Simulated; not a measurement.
# N in [He] 2s2 2p3: an all-electron calculation

Aim: the levels, the sizes of the orbitals and the parts of the energy of neutral nitrogen.

The numbers are computed with a radial shooting solver on a logarithmic mesh, Libxc functionals (scalar-relativistic Kohn-Sham, PBE, spin-polarised, spherical densities, point nucleus; open shells are filled with parallel spins first), except any that are marked as measured or tabulated.

### Step 1. What is computed

- element: nitrogen (Z = 7)
- charge: 0
- electrons: 7
- configuration: [He] 2s2 2p3

The outer shells:

N
```
[He] core
2s [↑↓]
2p [↑ ][↑ ][↑ ]
```

### Step 2. The calculation

The run's settings:

```text
Z 7
configuration [He] 2s2 2p3 3s0 3p0 3d0
relativity scalar-relativistic
functional pbe,pbe
spin polarised
nucleus point
c 137.035999084
```

**Question.** What will this run give?

As calculated:

| quantity | value |
| --- | --- |
| total energy | -54.56779 hartree |
| exchange-correlation share of it | 12.30 % |
| −T/E | 0.9983 |
| highest occupied level | 2p up, -8.299 eV |
| most extended occupied level | 2p up, <r> = 1.43 bohr |
| radius at density 0.001 e/bohr³ | 3.42 bohr |
| maxima of the radial density | 2 |
| ionisation energy, NIST | 14.534 (exp.) eV |

**Reading.** 2 principal shells are occupied and 2 maxima appear in the radial density. Minus the highest eigenvalue, 8.299 eV, is 57 % of the tabulated ionisation energy (14.534 eV); the potential of a semilocal functional falls off too fast, so its top eigenvalue is too shallow. Open shells are spherical and high-spin; term and fine-structure splittings are not resolved.

**Sources of the measured values.**

From NIST: ionisation energy of N 14.5341 eV.

Run time: the run behind this needed 0.09 s on one thread (processor not recorded).
